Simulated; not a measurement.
# LaBiS2O (P4/nmm): relaxation of cell and ions from a Python script, part 2 of 2

The task is a relaxation of cell and ions, for LaBiS2O (P4/nmm), with the Python package of the program.

## (6) Again, from the shell

Run from a file, the same calculation prints its log.

input.yaml

```yaml
crystal:
  lattice: { a: 4.055497, b: 4.055497, c: 14.173265, alpha: 90.0, beta: 90.0, gamma: 90.0 }
  atoms:
    - { symbol: La, position: [0.5, 0.0, 0.58774] }
    - { symbol: La, position: [0.0, 0.5, 0.41226] }
    - { symbol: Bi, position: [0.0, 0.5, 0.86777] }
    - { symbol: Bi, position: [0.5, 0.0, 0.13223] }
    - { symbol: S, position: [0.5, 0.0, 0.89002] }
    - { symbol: S, position: [0.0, 0.5, 0.10998] }
    - { symbol: S, position: [0.0, 0.5, 0.6902] }
    - { symbol: S, position: [0.5, 0.0, 0.3098] }
    - { symbol: O, position: [0.0, 0.0, 0.5] }
    - { symbol: O, position: [0.5, 0.5, 0.5] }
basis:
  ecutwfc: 470.0
kpoints:
  mp_grid: { grid: [6, 6, 2] }
hamiltonian:
  xc: pbesol
  dispersion: d4
scf:
  occupations: { method: fixed }
relax:
  cell: { stress_tol: 0.1 }
```

The run is started by

```sh
$ dft run input.yaml --threads 1 --pin off --max-ram 3072MiB --backend cpu --events-out ev --progress --plain --runs-dir out
```

What it wrote:

```text
Warning: RAYON_NUM_THREADS=1 ignored (pool sized by the plan → 1); use --threads N
The last accepted step is kept in <dir> (removed where the run ends without a failure and the disk answers)
Engine: dft, aarch64-unknown-linux-gnu
Pseudopotentials: kind: paw
Pseudopotential: La, paw, valence charge 11, recommended cutoff 420 eV (normal), La.paw
Pseudopotential: Bi, paw, valence charge 15, recommended cutoff 420 eV (normal), Bi.paw
Pseudopotential: S, paw, valence charge 6, recommended cutoff 420 eV (normal), S.paw
Pseudopotential: O, paw, valence charge 6, recommended cutoff 420 eV (normal), O.paw
Functional definition: PBEsol
  exchange = pbesol_x
  correlation = pbesol_c
Crystal: 10 atoms, lattice volume = 233.108 Å³
Basis set: ecut = 470 eV, 5355 PW (Γ), exchange–correlation on 60×60×216 points (8 copies of the dense FFT grid, shifted against one another)
Bands: 54, of which v1, the nominal top of the filled ones, is band 44 counted from 1 (43 counted from 0)
Symmetry: 16 space group operations
Space group: P4/nmm (ITA 129), of the structure as read, at distance tolerance 6.2e-5 Å
k-points: 20 of 72
Non-local potential: La, projectors of the file, l = 0: 3, l = 1: 2, l = 2: 2, l = 3: 3
Non-local potential: Bi, projectors of the file, l = 0: 2, l = 1: 2, l = 2: 2, l = 3: 2
Non-local potential: S, projectors of the file, l = 0: 2, l = 1: 2, l = 2: 2
Non-local potential: O, projectors of the file, l = 0: 2, l = 1: 2, l = 2: 1
PAW form: soft (Blöchl's): semilocal exchange-correlation on the pseudo side does not see the compensation charge
PAW frozen core: La, regenerated for the run's functional, and the local potential with it (the file was generated under x = pbe(κ = 0.804, μ = 0.2195149727645171), c = pbe(β = 0.06672455060314922))
PAW frozen core: Bi, regenerated for the run's functional, and the local potential with it (the file was generated under x = pbe(κ = 0.804, μ = 0.2195149727645171), c = pbe(β = 0.06672455060314922))
PAW frozen core: S, regenerated for the run's functional, and the local potential with it (the file was generated under x = pbe(κ = 0.804, μ = 0.2195149727645171), c = pbe(β = 0.06672455060314922))
PAW frozen core: O, regenerated for the run's functional, and the local potential with it (the file was generated under x = pbe(κ = 0.804, μ = 0.2195149727645171), c = pbe(β = 0.06672455060314922))
PAW one-centre angular grid: La, 590 points (default); XC on 64 Gauss nodes
PAW one-centre angular grid: Bi, 590 points (default); XC on 64 Gauss nodes
PAW one-centre angular grid: S, 110 points (default); XC on 64 Gauss nodes
PAW one-centre angular grid: O, 110 points (default); XC on 64 Gauss nodes
Initial density: superposition of atomic densities (neutral atoms: chi_scale 0, normalization atom), corrected by the library's trained network
Initial wavefunctions: pseudopotential atomic-orbital guess
Functional: x = pbesol(κ = 0.804, μ = 0.12345679012345678), c = pbesol(β = 0.046)
SCF iter   1: F=—  HF=-41482.567615 eV  |F-HF|=—  |Δ(HF+E_count)|=         —  Δρ=8.66e-3  dr2=2.33e-1  ethr=1.77e-3  ⟨swp⟩=5.8  Hψ=3985  notcnv=0  defer=140
preconditioner: auto → Resta (q_TF=auto, 2.319 Å⁻¹)  ε∞=4.6  [insulator: Δε(μ)=0.704 eV  Ē_g=10.323 eV  n_scr=50 (ndim 8)  ℏωp=19.5 eV  f_vac=0.004  ε∞_Penn≈4.6]
SCF iter   2: F=—  HF=-41482.530357 eV  |F-HF|=—  |Δ(HF+E_count)|=   3.73e-2  Δρ=3.75e-3  dr2=3.94e-2  ethr=2.64e-4  ⟨swp⟩=2.9  Hψ=1958  notcnv=0  defer=158
SCF iter   3: F=—  HF=-41482.524433 eV  |F-HF|=—  |Δ(HF+E_count)|=   5.92e-3  Δρ=1.22e-3  dr2=4.08e-3  ethr=4.48e-5  ⟨swp⟩=2.6  Hψ=1797  notcnv=0  defer=120
automatic band count: iteration 3 solves 52 bands in place of 54: the levels show a gap, and the empty bands left out lie too high to hold charge; the band table lists the bands solved (type scf.n_extra_bands for more)
SCF iter   4: F=—  HF=-41482.524275 eV  |F-HF|=—  |Δ(HF+E_count)|=   1.57e-4  Δρ=4.19e-4  dr2=5.31e-4  ethr=4.63e-6  ⟨swp⟩=2.8  Hψ=1848  notcnv=0  defer=120
SCF iter   5: F=—  HF=-41482.524355 eV  |F-HF|=—  |Δ(HF+E_count)|=   7.99e-5  Δρ=1.61e-4  dr2=9.30e-5  ethr=6.03e-7  ⟨swp⟩=2.0  Hψ=1501  notcnv=0  defer=117
SCF iter   6: F=—  HF=-41482.524438 eV  |F-HF|=—  |Δ(HF+E_count)|=   8.31e-5  Δρ=4.24e-5  dr2=4.49e-6  ethr=1.06e-7  ⟨swp⟩=2.0  Hψ=1438  notcnv=0  defer=105
SCF iter   7: F=—  HF=-41482.524443 eV  |F-HF|=—  |Δ(HF+E_count)|=   4.60e-6  Δρ=9.29e-6  dr2=3.57e-7  ethr=5.10e-9  ⟨swp⟩=2.0  Hψ=1691  notcnv=0  defer=106
SCF iter   8: F=-41482.524443 eV  HF=-41482.524443 eV  |F-HF|=1.04e-8  |Δ(HF+E_count)|=   2.67e-7  Δρ=2.88e-6  dr2=2.97e-8  ethr=1.14e-10  ⟨swp⟩=5.0  Hψ=4173  notcnv=0
SCF 1 converged in 8 iterations: F = -41482.524443 eV  dr2 = 2.97e-8
relax step   1: F+E_penalty+E_count = -41482.52444310 eV  Δ(F+E_penalty+E_count) = +0.000e0 eV  max|allowed force component| = 1.848e-1 eV/Å  Δτ_max = 0.0000 Å  P = -4.287 GPa  Ω = 233.108 Å³  (8 SCF iters, dr2 threshold 1.00e-7 eV, accepted)
Crystal: 10 atoms, lattice volume = 205.228 Å³
Basis set: ecut = 470 eV, 4743 PW (Γ), exchange–correlation on 60×60×216 points (8 copies of the dense FFT grid, shifted against one another)
Initial density: handed on by an earlier stage of this run
Initial wavefunctions: those handed on with the density
iter 1 solved again at ethr=9.50e-4 eV; its pass at ethr=3.10e-3 eV (dr2=8.36e-1 eV) is discarded
SCF iter   1: F=—  HF=-41482.597039 eV  |F-HF|=—  |Δ(HF+E_count)|=         —  Δρ=8.54e-3  dr2=8.38e-1  ethr=9.50e-4  ⟨swp⟩=1.1  Hψ=4863  notcnv=0  defer=76
automatic band count: iteration 1 solves 51 bands in place of 54: the levels show a gap, and the empty bands left out lie too high to hold charge; the band table lists the bands solved (type scf.n_extra_bands for more)
preconditioner: auto → Resta (q_TF=auto, 2.369 Å⁻¹)  ε∞=3.8  [insulator: Δε(μ)=0.781 eV  Ē_g=14.176 eV  n_scr=50 (ndim 8)  ℏωp=23.8 eV  f_vac=0.000  ε∞_Penn≈3.8]
SCF iter   2: F=—  HF=-41482.462602 eV  |F-HF|=—  |Δ(HF+E_count)|=   1.34e-1  Δρ=4.74e-3  dr2=8.09e-2  ethr=9.50e-4  ⟨swp⟩=3.8  Hψ=1678  notcnv=0  defer=91
SCF iter   3: F=—  HF=-41482.445116 eV  |F-HF|=—  |Δ(HF+E_count)|=   1.75e-2  Δρ=2.54e-3  dr2=2.25e-2  ethr=9.19e-5  ⟨swp⟩=2.8  Hψ=2009  notcnv=0  defer=99
SCF iter   4: F=—  HF=-41482.440918 eV  |F-HF|=—  |Δ(HF+E_count)|=   4.20e-3  Δρ=1.68e-3  dr2=6.15e-3  ethr=2.56e-5  ⟨swp⟩=3.3  Hψ=1798  notcnv=0  defer=100
SCF iter   5: F=—  HF=-41482.439979 eV  |F-HF|=—  |Δ(HF+E_count)|=   9.39e-4  Δρ=4.46e-4  dr2=4.30e-4  ethr=6.99e-6  ⟨swp⟩=2.5  Hψ=1739  notcnv=0  defer=100
SCF iter   6: F=—  HF=-41482.440100 eV  |F-HF|=—  |Δ(HF+E_count)|=   1.21e-4  Δρ=1.09e-4  dr2=2.71e-5  ethr=4.88e-7  ⟨swp⟩=2.0  Hψ=1622  notcnv=0  defer=98
SCF iter   7: F=—  HF=-41482.440116 eV  |F-HF|=—  |Δ(HF+E_count)|=   1.60e-5  Δρ=2.49e-5  dr2=1.29e-6  ethr=3.08e-8  ⟨swp⟩=2.0  Hψ=1640  notcnv=0  defer=98
SCF iter   8: F=-41482.440117 eV  HF=-41482.440117 eV  |F-HF|=1.48e-8  |Δ(HF+E_count)|=   1.05e-6  Δρ=4.00e-6  dr2=4.84e-8  ethr=1.14e-9  ⟨swp⟩=4.9  Hψ=4045  notcnv=0
SCF 2 converged in 8 iterations: F = -41482.440117 eV  dr2 = 4.84e-8
relax step   2: F+E_penalty+E_count = -41482.44011729 eV  Δ(F+E_penalty+E_count) = +8.433e-2 eV  max|allowed force component| = 5.733e-1 eV/Å  Δτ_max = 0.1097 Å  P = +5.343 GPa  Ω = 205.228 Å³  energy of the carried Pulay correction = +3.197e-3 eV  (8 SCF iters, dr2 threshold 1.00e-6 eV, rejected (line search))
Crystal: 10 atoms, lattice volume = 220.024 Å³
Basis set: ecut = 470 eV, 5013 PW (Γ), exchange–correlation on 60×60×216 points (8 copies of the dense FFT grid, shifted against one another)
iter 1 solved again at ethr=4.20e-4 eV; its pass at ethr=3.10e-3 eV (dr2=3.69e-1 eV) is discarded
SCF iter   1: F=—  HF=-41482.784978 eV  |F-HF|=—  |Δ(HF+E_count)|=         —  Δρ=6.27e-3  dr2=3.73e-1  ethr=4.20e-4  ⟨swp⟩=1.1  Hψ=4907  notcnv=0  defer=83
automatic band count: iteration 1 solves 51 bands in place of 54: the levels show a gap, and the empty bands left out lie too high to hold charge; the band table lists the bands solved (type scf.n_extra_bands for more)
preconditioner: auto → Resta (q_TF=auto, 2.342 Å⁻¹)  ε∞=3.7  [insulator: Δε(μ)=0.608 eV  Ē_g=13.987 eV  n_scr=50 (ndim 8)  ℏωp=22.9 eV  f_vac=0.000  ε∞_Penn≈3.7]
SCF iter   2: F=—  HF=-41482.732483 eV  |F-HF|=—  |Δ(HF+E_count)|=   5.25e-2  Δρ=3.22e-3  dr2=4.77e-2  ethr=4.20e-4  ⟨swp⟩=3.5  Hψ=1370  notcnv=0  defer=99
SCF iter   3: F=—  HF=-41482.724455 eV  |F-HF|=—  |Δ(HF+E_count)|=   8.03e-3  Δρ=1.83e-3  dr2=1.11e-2  ethr=5.42e-5  ⟨swp⟩=2.9  Hψ=1868  notcnv=0  defer=100
SCF iter   4: F=—  HF=-41482.722755 eV  |F-HF|=—  |Δ(HF+E_count)|=   1.70e-3  Δρ=7.42e-4  dr2=1.47e-3  ethr=1.26e-5  ⟨swp⟩=2.9  Hψ=1753  notcnv=0  defer=100
SCF iter   5: F=—  HF=-41482.722641 eV  |F-HF|=—  |Δ(HF+E_count)|=   1.14e-4  Δρ=3.92e-4  dr2=3.59e-4  ethr=1.67e-6  ⟨swp⟩=2.4  Hψ=1817  notcnv=0  defer=100
SCF iter   6: F=—  HF=-41482.722614 eV  |F-HF|=—  |Δ(HF+E_count)|=   2.66e-5  Δρ=8.51e-5  dr2=1.55e-5  ethr=4.08e-7  ⟨swp⟩=2.0  Hψ=1622  notcnv=0  defer=92
SCF iter   7: F=—  HF=-41482.722663 eV  |F-HF|=—  |Δ(HF+E_count)|=   4.88e-5  Δρ=2.26e-5  dr2=1.15e-6  ethr=1.76e-8  ⟨swp⟩=2.0  Hψ=1769  notcnv=0  defer=83
SCF iter   8: F=—  HF=-41482.722718 eV  |F-HF|=—  |Δ(HF+E_count)|=   5.50e-5  Δρ=4.46e-6  dr2=4.80e-8  ethr=1.31e-9  ⟨swp⟩=2.0  Hψ=1680  notcnv=0  defer=74
SCF iter   9: F=—  HF=-41482.722718 eV  |F-HF|=—  |Δ(HF+E_count)|=   2.77e-8  Δρ=1.31e-6  dr2=3.88e-9  ethr=5.46e-11  ⟨swp⟩=2.0  Hψ=1712  notcnv=0  defer=74
SCF iter  10: F=—  HF=-41482.722718 eV  |F-HF|=—  |Δ(HF+E_count)|=   3.43e-9  Δρ=3.57e-7  dr2=4.98e-10  ethr=1.00e-12  ⟨swp⟩=5.7  Hψ=4611  notcnv=0
SCF iter  11: F=-41482.722718 eV  HF=-41482.722718 eV  |F-HF|=1.38e-10  |Δ(HF+E_count)|=  1.67e-10  Δρ=1.38e-7  dr2=1.57e-10  ethr=1.00e-12  ⟨swp⟩=5.1  Hψ=3972  notcnv=0
SCF 3 converged in 11 iterations: F = -41482.722718 eV  dr2 = 1.57e-10
relax step   3: F+E_penalty+E_count = -41482.72271819 eV  Δ(F+E_penalty+E_count) = -1.983e-1 eV  max|allowed force component| = 2.593e-2 eV/Å  Δτ_max = 0.0411 Å  P = -0.450 GPa  Ω = 220.024 Å³  energy of the carried Pulay correction = +1.451e-3 eV  (11 SCF iters, accepted)
Crystal: 10 atoms, lattice volume = 217.940 Å³
Basis set: ecut = 470 eV, 4989 PW (Γ), exchange–correlation on 60×60×216 points (8 copies of the dense FFT grid, shifted against one another)
iter 1 solved again at ethr=9.70e-6 eV; its pass at ethr=3.10e-3 eV (dr2=8.53e-3 eV) is discarded
SCF iter   1: F=—  HF=-41482.728460 eV  |F-HF|=—  |Δ(HF+E_count)|=         —  Δρ=7.61e-4  dr2=8.60e-3  ethr=9.70e-6  ⟨swp⟩=2.9  Hψ=4625  notcnv=0  defer=100
automatic band count: iteration 1 solves 51 bands in place of 54: the levels show a gap, and the empty bands left out lie too high to hold charge; the band table lists the bands solved (type scf.n_extra_bands for more)
preconditioner: auto → Resta (q_TF=auto, 2.346 Å⁻¹)  ε∞=3.7  [insulator: Δε(μ)=0.815 eV  Ē_g=14.036 eV  n_scr=50 (ndim 8)  ℏωp=23.1 eV  f_vac=0.000  ε∞_Penn≈3.7]
SCF iter   2: F=—  HF=-41482.727350 eV  |F-HF|=—  |Δ(HF+E_count)|=   1.11e-3  Δρ=5.26e-4  dr2=9.66e-4  ethr=9.70e-6  ⟨swp⟩=3.5  Hψ=1269  notcnv=0  defer=100
SCF iter   3: F=—  HF=-41482.727303 eV  |F-HF|=—  |Δ(HF+E_count)|=   4.68e-5  Δρ=2.70e-4  dr2=2.16e-4  ethr=1.10e-6  ⟨swp⟩=2.1  Hψ=1475  notcnv=0  defer=100
SCF iter   4: F=—  HF=-41482.727281 eV  |F-HF|=—  |Δ(HF+E_count)|=   2.23e-5  Δρ=1.92e-4  dr2=8.18e-5  ethr=2.46e-7  ⟨swp⟩=2.0  Hψ=1754  notcnv=0  defer=100
SCF iter   5: F=—  HF=-41482.727266 eV  |F-HF|=—  |Δ(HF+E_count)|=   1.53e-5  Δρ=3.52e-5  dr2=2.72e-6  ethr=9.29e-8  ⟨swp⟩=2.0  Hψ=1603  notcnv=0  defer=100
SCF iter   6: F=-41482.727267 eV  HF=-41482.727267 eV  |F-HF|=9.94e-8  |Δ(HF+E_count)|=   1.03e-6  Δρ=7.84e-6  dr2=1.54e-7  ethr=1.14e-9  ⟨swp⟩=5.0  Hψ=4132  notcnv=0
SCF 4 converged in 6 iterations: F = -41482.727267 eV  dr2 = 1.54e-7
relax step   4: F+E_penalty+E_count = -41482.72726690 eV  Δ(F+E_penalty+E_count) = -4.549e-3 eV  max|allowed force component| = 1.542e-2 eV/Å  Δτ_max = 0.0141 Å  P = +0.116 GPa  Ω = 217.940 Å³  energy of the carried Pulay correction = +1.690e-3 eV  (6 SCF iters, dr2 threshold 1.00e-6 eV, accepted)
Crystal: 10 atoms, lattice volume = 218.123 Å³
Basis set: ecut = 470 eV, 4981 PW (Γ), exchange–correlation on 60×60×216 points (8 copies of the dense FFT grid, shifted against one another)
iter 1 solved again at ethr=1.48e-7 eV; its pass at ethr=3.10e-3 eV (dr2=1.30e-4 eV) is discarded
SCF iter   1: F=—  HF=-41482.727459 eV  |F-HF|=—  |Δ(HF+E_count)|=         —  Δρ=2.09e-4  dr2=1.44e-4  ethr=1.48e-7  ⟨swp⟩=2.9  Hψ=4062  notcnv=0  defer=100
automatic band count: iteration 1 solves 51 bands in place of 54: the levels show a gap, and the empty bands left out lie too high to hold charge; the band table lists the bands solved (type scf.n_extra_bands for more)
preconditioner: auto → Resta (q_TF=auto, 2.345 Å⁻¹)  ε∞=3.7  [insulator: Δε(μ)=0.790 eV  Ē_g=14.027 eV  n_scr=50 (ndim 8)  ℏωp=23.0 eV  f_vac=0.000  ε∞_Penn≈3.7]
SCF iter   2: F=—  HF=-41482.727437 eV  |F-HF|=—  |Δ(HF+E_count)|=   2.21e-5  Δρ=1.03e-4  dr2=2.80e-5  ethr=1.48e-7  ⟨swp⟩=2.0  Hψ=1184  notcnv=0  defer=91
SCF iter   3: F=—  HF=-41482.727527 eV  |F-HF|=—  |Δ(HF+E_count)|=   9.02e-5  Δρ=5.97e-5  dr2=8.65e-6  ethr=3.18e-8  ⟨swp⟩=2.0  Hψ=1605  notcnv=0  defer=69
SCF iter   4: F=—  HF=-41482.727526 eV  |F-HF|=—  |Δ(HF+E_count)|=   1.37e-6  Δρ=2.35e-5  dr2=1.15e-6  ethr=9.83e-9  ⟨swp⟩=2.1  Hψ=1623  notcnv=0  defer=69
SCF iter   5: F=—  HF=-41482.727526 eV  |F-HF|=—  |Δ(HF+E_count)|=   1.70e-7  Δρ=8.11e-6  dr2=1.52e-7  ethr=1.31e-9  ⟨swp⟩=2.0  Hψ=1720  notcnv=0  defer=69
SCF iter   6: F=-41482.727526 eV  HF=-41482.727526 eV  |F-HF|=7.84e-9  |Δ(HF+E_count)|=   1.96e-9  Δρ=2.42e-6  dr2=1.16e-8  ethr=7.30e-11  ⟨swp⟩=5.0  Hψ=3755  notcnv=0
SCF 5 converged in 6 iterations: F = -41482.727526 eV  dr2 = 1.16e-8
relax step   5: F+E_penalty+E_count = -41482.72752554 eV  Δ(F+E_penalty+E_count) = -2.586e-4 eV  max|allowed force component| = 6.041e-3 eV/Å  Δτ_max = 0.0055 Å  P = +0.017 GPa  Ω = 218.123 Å³  energy of the carried Pulay correction = +1.669e-3 eV  (6 SCF iters, dr2 threshold 6.42e-8 eV, accepted)
Basis set: ecut = 470 eV, 4981 PW (Γ), exchange–correlation on 60×60×200 points (8 copies of the dense FFT grid, shifted against one another)
Initial wavefunctions: pseudopotential atomic-orbital guess (no wavefunctions were taken with the density)
iter 1 solved again at ethr=7.35e-8 eV; its pass at ethr=3.10e-3 eV (dr2=6.46e-5 eV) is discarded
SCF iter   1: F=—  HF=-41482.726548 eV  |F-HF|=—  |Δ(HF+E_count)|=         —  Δρ=4.73e-5  dr2=6.13e-7  ethr=7.35e-8  ⟨swp⟩=4.1  Hψ=7815  notcnv=0  defer=156
preconditioner: auto → Resta (q_TF=auto, 2.345 Å⁻¹)  ε∞=3.6  [insulator: Δε(μ)=0.792 eV  Ē_g=14.401 eV  n_scr=50 (ndim 8)  ℏωp=23.0 eV  f_vac=0.000  ε∞_Penn≈3.6]
SCF iter   2: F=—  HF=-41482.726383 eV  |F-HF|=—  |Δ(HF+E_count)|=   1.65e-4  Δρ=2.41e-5  dr2=1.96e-7  ethr=6.97e-10  ⟨swp⟩=2.1  Hψ=1867  notcnv=0  defer=153
SCF iter   3: F=—  HF=-41482.726383 eV  |F-HF|=—  |Δ(HF+E_count)|=   4.34e-7  Δρ=9.07e-6  dr2=1.21e-7  ethr=2.23e-10  ⟨swp⟩=2.0  Hψ=1691  notcnv=0  defer=153
SCF iter   4: F=—  HF=-41482.726383 eV  |F-HF|=—  |Δ(HF+E_count)|=   4.91e-9  Δρ=1.13e-6  dr2=1.94e-9  ethr=1.37e-10  ⟨swp⟩=2.0  Hψ=1628  notcnv=0  defer=153
SCF iter   5: F=—  HF=-41482.726383 eV  |F-HF|=—  |Δ(HF+E_count)|=  5.46e-10  Δρ=3.53e-7  dr2=6.48e-10  ethr=1.00e-12  ⟨swp⟩=5.2  Hψ=4750  notcnv=0
SCF iter   6: F=-41482.726383 eV  HF=-41482.726383 eV  |F-HF|=6.55e-11  |Δ(HF+E_count)|=  5.82e-11  Δρ=1.39e-7  dr2=6.21e-11  ethr=1.00e-12  ⟨swp⟩=5.0  Hψ=3379  notcnv=0
SCF 6 converged in 6 iterations: F = -41482.726383 eV  dr2 = 6.21e-11
relax step   6: F+E_penalty+E_count = -41482.72638298 eV  Δ(F+E_penalty+E_count) = +1.143e-3 eV  max|allowed force component| = 5.922e-3 eV/Å  Δτ_max = 0.0000 Å  P = +0.007 GPa  Ω = 218.123 Å³  stress off target by 3.39e-2 GPa  SCF on the basis re-selected at this cell (its energy is not comparable with the rows above)  (6 SCF iters)
basis re-selected at this cell: Δ(F+E_penalty+E_count) = +1.143e-3 eV, ΔP = -0.009 GPa vs the last step (what re-selecting the basis moved, of the pressure what is left beyond the Pulay correction that the steps carried, after the strain that the cell walked since its last selection, with what the two solves' SCF thresholds leave and, on support functions, any second-order correction that the steps lacked; it is no measure of the basis error at this ecutwfc). The dense FFT grid was sized anew with the basis: this SCF ran on 30×30×100 points, the steps before it on 30×30×108, so part of this shift can come from that change (see relax.cell in the input reference). This SCF's stress stands 3.39e-2 GPa from its target on what of the cell is left free (relax.cell.stress_tol is 1.00e-1 GPa) and its largest allowed force component is 5.92e-3 eV/Å (relax.f_tol is 1.00e-2 eV/Å): within both
SCF converged after 6 iterations
Free energy (F): -41482.726383 eV
Harris-Foulkes:  -41482.726383 eV  (|F-HF|=6.55e-11)
Internal energy: -41482.726383 eV  (E = F + TS)
E sigma→0 (E₀):  -41482.726383 eV
Fermi energy:    8.540327 eV
--- Per-component energies (eV) ---
  E_band       = -258.800379
  E_kinetic    = 1768.936908
  E_local      = -5379.930187  (includes V_loc(G=0)·N_el)
  E_nonlocal   = 1536.616513
  E_hartree    = 1869.465727
  E_xc         = -1112.232257
  E_vxc        = -1125.178225  (∫ρ·V_xc dr)
  E_paw        = -34319.272114  (= ΣΔE_a)
  E_vpaw       = -798.179348  (= ΣTr[D̂ρ^β])
  E_aug_tail   = 0.002350  (compensation charges beyond the density's cutoff)
  E_ewald      = -5845.069286
  E_disp       = -2.080934  (pairwise vdW)
  E_core_change = 0.836896  (= ΣΔE_core)
  E_smearing   = -0.000000  (= −TS)
  E_closure    = -0.000000  (closes the sum)
  Σ components = -41482.726383   (vs F -41482.726383, Δ=0.00e0)
--- Forces (eV/Å), atoms counted from 1 ---
  atom   1  La     0.00000000     0.00000000     0.00276614
  atom   2  La    -0.00000000    -0.00000000    -0.00276614
  atom   3  Bi    -0.00000000    -0.00000000    -0.00533789
  atom   4  Bi     0.00000000     0.00000000     0.00533789
  atom   5  S     -0.00000000    -0.00000000    -0.00173272
  atom   6  S      0.00000000     0.00000000     0.00173272
  atom   7  S      0.00000000     0.00000000     0.00592229
  atom   8  S     -0.00000000    -0.00000000    -0.00592229
  atom   9  O     -0.00000000     0.00000000    -0.00000000
  atom  10  O      0.00000000    -0.00000000     0.00000000
  max |Σ_I F_I| component: 8.67e-19 eV/Å
--- Stress (GPa, compression-positive) ---
        0.028138      -0.000000      -0.000000
       -0.000000       0.028138      -0.000000
       -0.000000      -0.000000      -0.033856
  P = ⅓ Tr σ = 0.0075 GPa (0.075 kbar)
--- Relaxed structure (5 steps of the walk, 4 accepted, 1 SCFs on fresh bases) ---
  F+E_penalty+E_count = -41482.72638298 eV   max|allowed force component| = 5.922e-3 eV/Å   (the final SCF, on the basis selected at the relaxed cell)
  cell:  # Å, volume = 218.1230 Å³
    - [3.983216821647864, 8.605143003532059e-20, -2.926206882367963e-17]
    - [2.439877379770828e-16, 3.983216821647864, -1.3252719296774759e-17]
    - [7.501285740051072e-16, 8.060784990876428e-16, 13.74781279841786]
  atoms:
    - { symbol: La, position: [0.5, 7.480502018236712e-19, 0.590597836591691] }
    - { symbol: La, position: [-1.871458607850312e-18, 0.5, 0.40940216340830926] }
    - { symbol: Bi, position: [2.4594699905629717e-18, 0.5, 0.8715257674563105] }
    - { symbol: Bi, position: [0.5, -9.830872107470111e-19, 0.1284742325436895] }
    - { symbol: S, position: [0.5, 8.034432943598373e-19, 0.8930894592961441] }
    - { symbol: S, position: [-2.010040055444953e-18, 0.5, 0.10691054070385606] }
    - { symbol: S, position: [1.4852204968995136e-19, 0.49999999999999994, 0.6904268026375237] }
    - { symbol: S, position: [0.5, -5.936650096337484e-20, 0.30957319736247635] }
    - { symbol: O, position: [-1.232595164407831e-32, -1.232595164407831e-32, 0.5] }
    - { symbol: O, position: [0.5, 0.5, 0.5] }
```

Wall time 3.6 min (1 thread of Arm Neoverse N1, shared host); peak memory 0.63 GiB.

Script and command line differ by 0.000 meV in the energy.

## (7) Summary of results

This closing draws on all 2 parts.

```
                                         quantity                                                                       value
                                      free energy                                         -41482.7264 eV (-4148.2726 eV/atom)
                          moves of the relaxation                                                                           3
energy gained (ahead of the last change of basis)                                                               20.3 meV/atom
                     last largest force component                                                                 0.0059 eV/Å
                        relaxed conventional cell  a = 3.983 Å, b = 3.983 Å, c = 13.748 Å, α = 90.00°, β = 90.00°, γ = 90.00°
                           space group at the end                                                                      P4/nmm
```

The volume shrank by 6.4 % over 3 moves, and the space group stayed P4/nmm. Caveats:
- Under fixed occupations the level called the Fermi level is the highest filled one on the SCF mesh; off the mesh a filled band can lie a little above it.
- Energies along a relaxation are free energies. Rows at an unchanged volume are solved on a plane-wave basis chosen afresh for that cell, so the energy jumps there and such rows are no steps of the walk.
- Spin-orbit coupling, which matters for elements this heavy, is left out.
- The structure comes from a database of computed cells and needn't be a stable or known phase.
